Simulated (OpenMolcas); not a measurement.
# Ir³⁺ among point charges: CASSCF and CASPT2 levels and susceptibility, part 2 of 2

How does a field of 2 point charges split the states of Ir³⁺, and what χT follows?

OpenMolcas 26.06; ANO-RCC-VTZP, DKH2, active space 6 electrons in 5 orbitals (5d), orbitals: per spin and parity. Surroundings: 2 point charges of -1 e arranged as a linear pair (D∞h), 1.94 Å from the ion.

### Step 7. CASPT2: IPEA 0.25, imaginary shift 0.1 (closed shells correlated: 5s 5p)

Input file a.inp:

```
>>> COPY JOB001 $Project.JobIph
&CASPT2
Multistate=5 1 2 3 4 5
NoMult
Frozen=14 16
IPEA=0.25
Imaginary=0.1
MaxIter=60
WThr=0.0 0.3 0.05
PrWF=0.5
NoMix
>>> COPY JOB002 $Project.JobIph
&CASPT2
Multistate=45 1 2 3 4 5 6 7 8 9 10 11 12 13 14 15 16 17 18 19 20 21 22
23 24 25 26 27 28 29 30 31 32 33 34 35 36 37 38 39 40 41 42 43 44 45
NoMult
Frozen=14 16
IPEA=0.25
Imaginary=0.1
MaxIter=60
WThr=0.0 0.3 0.05
PrWF=0.5
NoMix
>>> COPY JOB003 $Project.JobIph
&CASPT2
Multistate=50 1 2 3 4 5 6 7 8 9 10 11 12 13 14 15 16 17 18 19 20 21 22
23 24 25 26 27 28 29 30 31 32 33 34 35 36 37 38 39 40 41 42 43 44 45 46
47 48 49 50
NoMult
Frozen=14 16
IPEA=0.25
Imaginary=0.1
MaxIter=60
WThr=0.0 0.3 0.05
PrWF=0.5
NoMix
```

Standard output:

```text
Orbital specifications:
      -----------------------

      Symmetry species                           1   2
                                                ag  au
      Frozen orbitals                           14  16
      Inactive orbitals                          1   3
      Active orbitals                            5   0
      Secondary orbitals                        22  23
      Deleted orbitals                           0   0
      Number of basis functions                 42  42
Type of calculation                        SS-CASPT2
      Fock operator                              state-specific
      IPEA shift                                 0.25
      Real shift                                 0.00
      Imaginary shift                            0.10
      The input orbitals will be transformed to quasi-canonical
Reference energy:      -17810.4551006379
      E2 (Non-variational):      -0.3390620178
      Shift correction:          -0.0001631161
      E2 (Variational):          -0.3392251339
      Total energy:          -17810.7943257719
      Residual norm:              0.0000002652
      Reference weight:           0.94344
      Contributions to the CASPT2 correlation energy
      Active & Virtual Only:         -0.0975633974
      One Inactive Excited:          -0.1614668939
      Two Inactive Excited:          -0.0800317266
Reference energy:      -17810.4551006379
      E2 (Non-variational):      -0.3391645236
      Shift correction:          -0.0001653940
      E2 (Variational):          -0.3393299176
      Total energy:          -17810.7944305555
      Residual norm:              0.0000002651
      Reference weight:           0.94329
      Contributions to the CASPT2 correlation energy
      Active & Virtual Only:         -0.0976653158
      One Inactive Excited:          -0.1614674812
      Two Inactive Excited:          -0.0800317266
::    CASPT2 Root  1     Total energy: -17810.79432577
::    CASPT2 Root  2     Total energy: -17810.79443056
::    CASPT2 Root  3     Total energy: -17810.76729556
::    CASPT2 Root  4     Total energy: -17810.76729556
::    CASPT2 Root  5     Total energy: -17810.75187027
Orbital specifications:
      -----------------------

      Symmetry species                           1   2
                                                ag  au
      Frozen orbitals                           14  16
      Inactive orbitals                          1   3
      Active orbitals                            5   0
      Secondary orbitals                        22  23
      Deleted orbitals                           0   0
      Number of basis functions                 42  42
Type of calculation                        SS-CASPT2
      Fock operator                              state-specific
      IPEA shift                                 0.25
      Real shift                                 0.00
      Imaginary shift                            0.10
      The input orbitals will be transformed to quasi-canonical
Reference energy:      -17810.3829785922
      E2 (Non-variational):      -0.3449011895
      Shift correction:          -0.0001389486
      E2 (Variational):          -0.3450401380
      Total energy:          -17810.7280187302
      Residual norm:              0.0000000355
      Reference weight:           0.94319
      Contributions to the CASPT2 correlation energy
      Active & Virtual Only:         -0.1034096788
      One Inactive Excited:          -0.1610161504
      Two Inactive Excited:          -0.0804753602
Reference energy:      -17810.3829785922
      E2 (Non-variational):      -0.3449019576
      Shift correction:          -0.0001389478
      E2 (Variational):          -0.3450409054
      Total energy:          -17810.7280194975
      Residual norm:              0.0000000355
      Reference weight:           0.94319
      Contributions to the CASPT2 correlation energy
      Active & Virtual Only:         -0.1034100209
      One Inactive Excited:          -0.1610164668
      Two Inactive Excited:          -0.0804754698
::    CASPT2 Root  1     Total energy: -17810.72801873
::    CASPT2 Root  2     Total energy: -17810.72801950
::    CASPT2 Root  3     Total energy: -17810.72988876
::    CASPT2 Root  4     Total energy: -17810.72311552
::    CASPT2 Root  5     Total energy: -17810.72311552
::    CASPT2 Root  6     Total energy: -17810.72046918
::    CASPT2 Root  7     Total energy: -17810.72046883
::    CASPT2 Root  8     Total energy: -17810.71506827
::    CASPT2 Root  9     Total energy: -17810.71507186
::    CASPT2 Root 10     Total energy: -17810.71293699
::    CASPT2 Root 11     Total energy: -17810.71262173
::    CASPT2 Root 12     Total energy: -17810.71262170
::    CASPT2 Root 13     Total energy: -17810.69623443
::    CASPT2 Root 14     Total energy: -17810.69624279
::    CASPT2 Root 15     Total energy: -17810.69180744
::    CASPT2 Root 16     Total energy: -17810.69181358
::    CASPT2 Root 17     Total energy: -17810.69347462
::    CASPT2 Root 18     Total energy: -17810.70190151
::    CASPT2 Root 19     Total energy: -17810.68931162
::    CASPT2 Root 20     Total energy: -17810.68931161
::    CASPT2 Root 21     Total energy: -17810.68981581
::    CASPT2 Root 22     Total energy: -17810.68981581
::    CASPT2 Root 23     Total energy: -17810.68786759
::    CASPT2 Root 24     Total energy: -17810.68778146
::    CASPT2 Root 25     Total energy: -17810.68498190
::    CASPT2 Root 26     Total energy: -17810.68498190
::    CASPT2 Root 27     Total energy: -17810.67675666
::    CASPT2 Root 28     Total energy: -17810.67675657
::    CASPT2 Root 29     Total energy: -17810.67386934
::    CASPT2 Root 30     Total energy: -17810.67385308
Orbital specifications:
      -----------------------

      Symmetry species                           1   2
                                                ag  au
      Frozen orbitals                           14  16
      Inactive orbitals                          1   3
      Active orbitals                            5   0
      Secondary orbitals                        22  23
      Deleted orbitals                           0   0
      Number of basis functions                 42  42
Type of calculation                        SS-CASPT2
      Fock operator                              state-specific
      IPEA shift                                 0.25
      Real shift                                 0.00
      Imaginary shift                            0.10
      The input orbitals will be transformed to quasi-canonical
Reference energy:      -17810.3423286164
      E2 (Non-variational):      -0.3515126134
      Shift correction:          -0.0001484775
      E2 (Variational):          -0.3516610909
      Total energy:          -17810.6939897073
      Residual norm:              0.0000000551
      Reference weight:           0.94099
      Contributions to the CASPT2 correlation energy
      Active & Virtual Only:         -0.1065715016
      One Inactive Excited:          -0.1654859132
      Two Inactive Excited:          -0.0794551986
Reference energy:      -17810.3390142618
      E2 (Non-variational):      -0.3520410674
      Shift correction:          -0.0001567669
      E2 (Variational):          -0.3521978343
      Total energy:          -17810.6912120961
      Residual norm:              0.0000000610
      Reference weight:           0.94049
      Contributions to the CASPT2 correlation energy
      Active & Virtual Only:         -0.1065540414
      One Inactive Excited:          -0.1664392655
      Two Inactive Excited:          -0.0790477605
::    CASPT2 Root  1     Total energy: -17810.69398971
::    CASPT2 Root  2     Total energy: -17810.69121210
::    CASPT2 Root  3     Total energy: -17810.69121210
::    CASPT2 Root  4     Total energy: -17810.68593555
::    CASPT2 Root  5     Total energy: -17810.68590573
::    CASPT2 Root  6     Total energy: -17810.67881999
::    CASPT2 Root  7     Total energy: -17810.67881789
::    CASPT2 Root  8     Total energy: -17810.68149782
::    CASPT2 Root  9     Total energy: -17810.68149759
::    CASPT2 Root 10     Total energy: -17810.66794643
::    CASPT2 Root 11     Total energy: -17810.66792701
::    CASPT2 Root 12     Total energy: -17810.67722457
::    CASPT2 Root 13     Total energy: -17810.67722455
::    CASPT2 Root 14     Total energy: -17810.67059983
::    CASPT2 Root 15     Total energy: -17810.67061222
::    CASPT2 Root 16     Total energy: -17810.66681895
::    CASPT2 Root 17     Total energy: -17810.65821060
::    CASPT2 Root 18     Total energy: -17810.65821059
::    CASPT2 Root 19     Total energy: -17810.65956774
::    CASPT2 Root 20     Total energy: -17810.65956681
::    CASPT2 Root 21     Total energy: -17810.65241767
::    CASPT2 Root 22     Total energy: -17810.65194183
::    CASPT2 Root 23     Total energy: -17810.65805068
::    CASPT2 Root 24     Total energy: -17810.64304811
::    CASPT2 Root 25     Total energy: -17810.64304811
::    CASPT2 Root 26     Total energy: -17810.64604851
::    CASPT2 Root 27     Total energy: -17810.64604852
::    CASPT2 Root 28     Total energy: -17810.63286344
::    CASPT2 Root 29     Total energy: -17810.63584517
::    CASPT2 Root 30     Total energy: -17810.63006876
```

Time for this run: 15 s (1 thread of Arm Neoverse V2, shared host).

SS-CASPT2: lowest energy less the reference's lowest, -0.3393 hartree; reference weights 0.924 to 0.944.

States without spin-orbit coupling:

| state | degeneracy | E (cm-1) | free-ion L (%) |
| --- | --- | --- | --- |
| 5Delta | 2 | 0 | D (100) |
| 5Pi | 2 | 5944 | D (100) |
| 5Sigma | 1 | 9329 | D (100) |
| 3Sigma | 1 | 14154 | H (60) |
| 3Phi | 2 | 14564 | F (36) |
| 3Pi | 2 | 15640 | H (79) |
| 3Delta | 2 | 16221 | H (65) |
| 3Gamma | 2 | 17406 | H (53) |
| 3Sigma | 1 | 17874 | P (72) |
| 3Pi | 2 | 17943 | P (38) |
| 3Sigma | 1 | 20296 | G (61) |
| 3Delta | 2 | 21539 | F (63) |
| 1Sigma | 1 | 22033 | I (57) |
| 3Sigma | 1 | 22146 | F (84) |
| 3Phi | 2 | 22511 | H (61) |
| 1Pi | 2 | 22642 | I (62) |
| 3Pi | 2 | 22949 | F (68) |
| 3H | 2 | 23059 | H (100) |
| 3Delta | 2 | 23386 | G (71) |
| 1Delta | 2 | 23804 | I (83) |
| 3Pi | 2 | 24010 | G (57) |
| 1Delta | 2 | 24774 | D (36) |
| 1Phi | 2 | 25362 | I (92) |
| 1Pi | 2 | 25712 | G (30) |

With spin-orbit coupling:

```csv
E (cm-1),Degeneracy,2S+1,g
0,2,5,0.00 0.00 11.60
1920,2,5,0.00 0.00 8.14
3500,2,5,0.00 0.00 4.56
4570,2,5,0.00 0.00 1.22
4690,1,5,
7720,1,5,
8390,1,5,
8880,2,5,0.00 0.00 2.25
9300,2,5,0.00 0.00 5.60
9900,2,5,0.00 0.00 9.27
10740,2,5,0.00 0.00 4.41
12780,1,5,
13820,2,5,0.00 0.00 6.90
14080,1,5,
14930,2,3,0.00 0.00 9.59
15560,2,5,0.00 0.00 3.19
17390,1,3,
17870,2,3,0.00 0.00 2.73
17890,2,3,0.00 0.00 7.67
18820,2,3,0.00 0.00 5.51
19150,2,3,0.00 0.00 3.19
19700,2,3,0.00 0.00 6.65
19750,1,3,
19800,2,3,0.00 0.00 4.69
```

Powder χT (cm³ K/mol): 4.21 at 2 K, 4.21 at 5 K, 4.22 at 10 K, 4.23 at 20 K, 4.25 at 50 K, 4.29 at 100 K, 4.34 at 150 K, 4.38 at 200 K, 4.42 at 250 K, 4.46 at 300 K.

### Step 8. The methods side by side

A. CASSCF
B. SS-CASPT2, IPEA 0.25, imaginary shift 0.1 (closed shells correlated: 5s 5p)

| method | ground state | first state of that spin (cm-1) | first gap with spin-orbit (cm-1) | χT at 300 K |
| --- | --- | --- | --- | --- |
| A | 5Delta | 5Pi 5801 | 1905.6 | 4.52 |
| B | 5Delta | 5Pi 5944 | 1922.6 | 4.46 |

### Step 9. Outcome

The summary covers parts 1 to 2.

```
                                            quantity                                                                        value
                                              method  SS-CASPT2, IPEA 0.25, imaginary shift 0.1 (closed shells correlated: 5s 5p)
                              spin-free ground state                                           5Delta, 2-fold in its orbital part
first state of the same spin within the active space                                                             5Pi at 5940 cm⁻¹
                                        lowest level                                                2-fold, g = 0.00, 0.00, 11.60
                                          next level                                                                  1922.6 cm⁻¹
                                         χT at 300 K                                                               4.46 cm³ K/mol
                           effective moment at 300 K                                                                      5.97 μB
```

Cost by method:

```
                                              method  time of its own steps  time with the reference
                                           A. CASSCF                   22 s                     22 s
B. SS-CASPT2, IPEA 0.25, imaginary shift 0.1, +5s 5p                   15 s                     37 s
```

Times are of one thread on a shared host.

The spin-free ground state (5Delta) comes to 100 % from free-ion D terms and keeps the highest spin of the shell. χT at 300 K is 4.46, against 3.01 cm³ K/mol for the spin alone, so orbital moment adds to it. An active space of the d shell alone favours high spin; real ions in strong fields can be low spin. CASPT2 does not keep the components of a term degenerate, and the means are used. The field of point charges can differ much from that of real complexes. With metal d orbitals alone active, the gaps between spin states are rough; where two lie within a few thousand cm-1, their order is open. Point charges carry no covalency, so the field is a model and not that of real ligands.
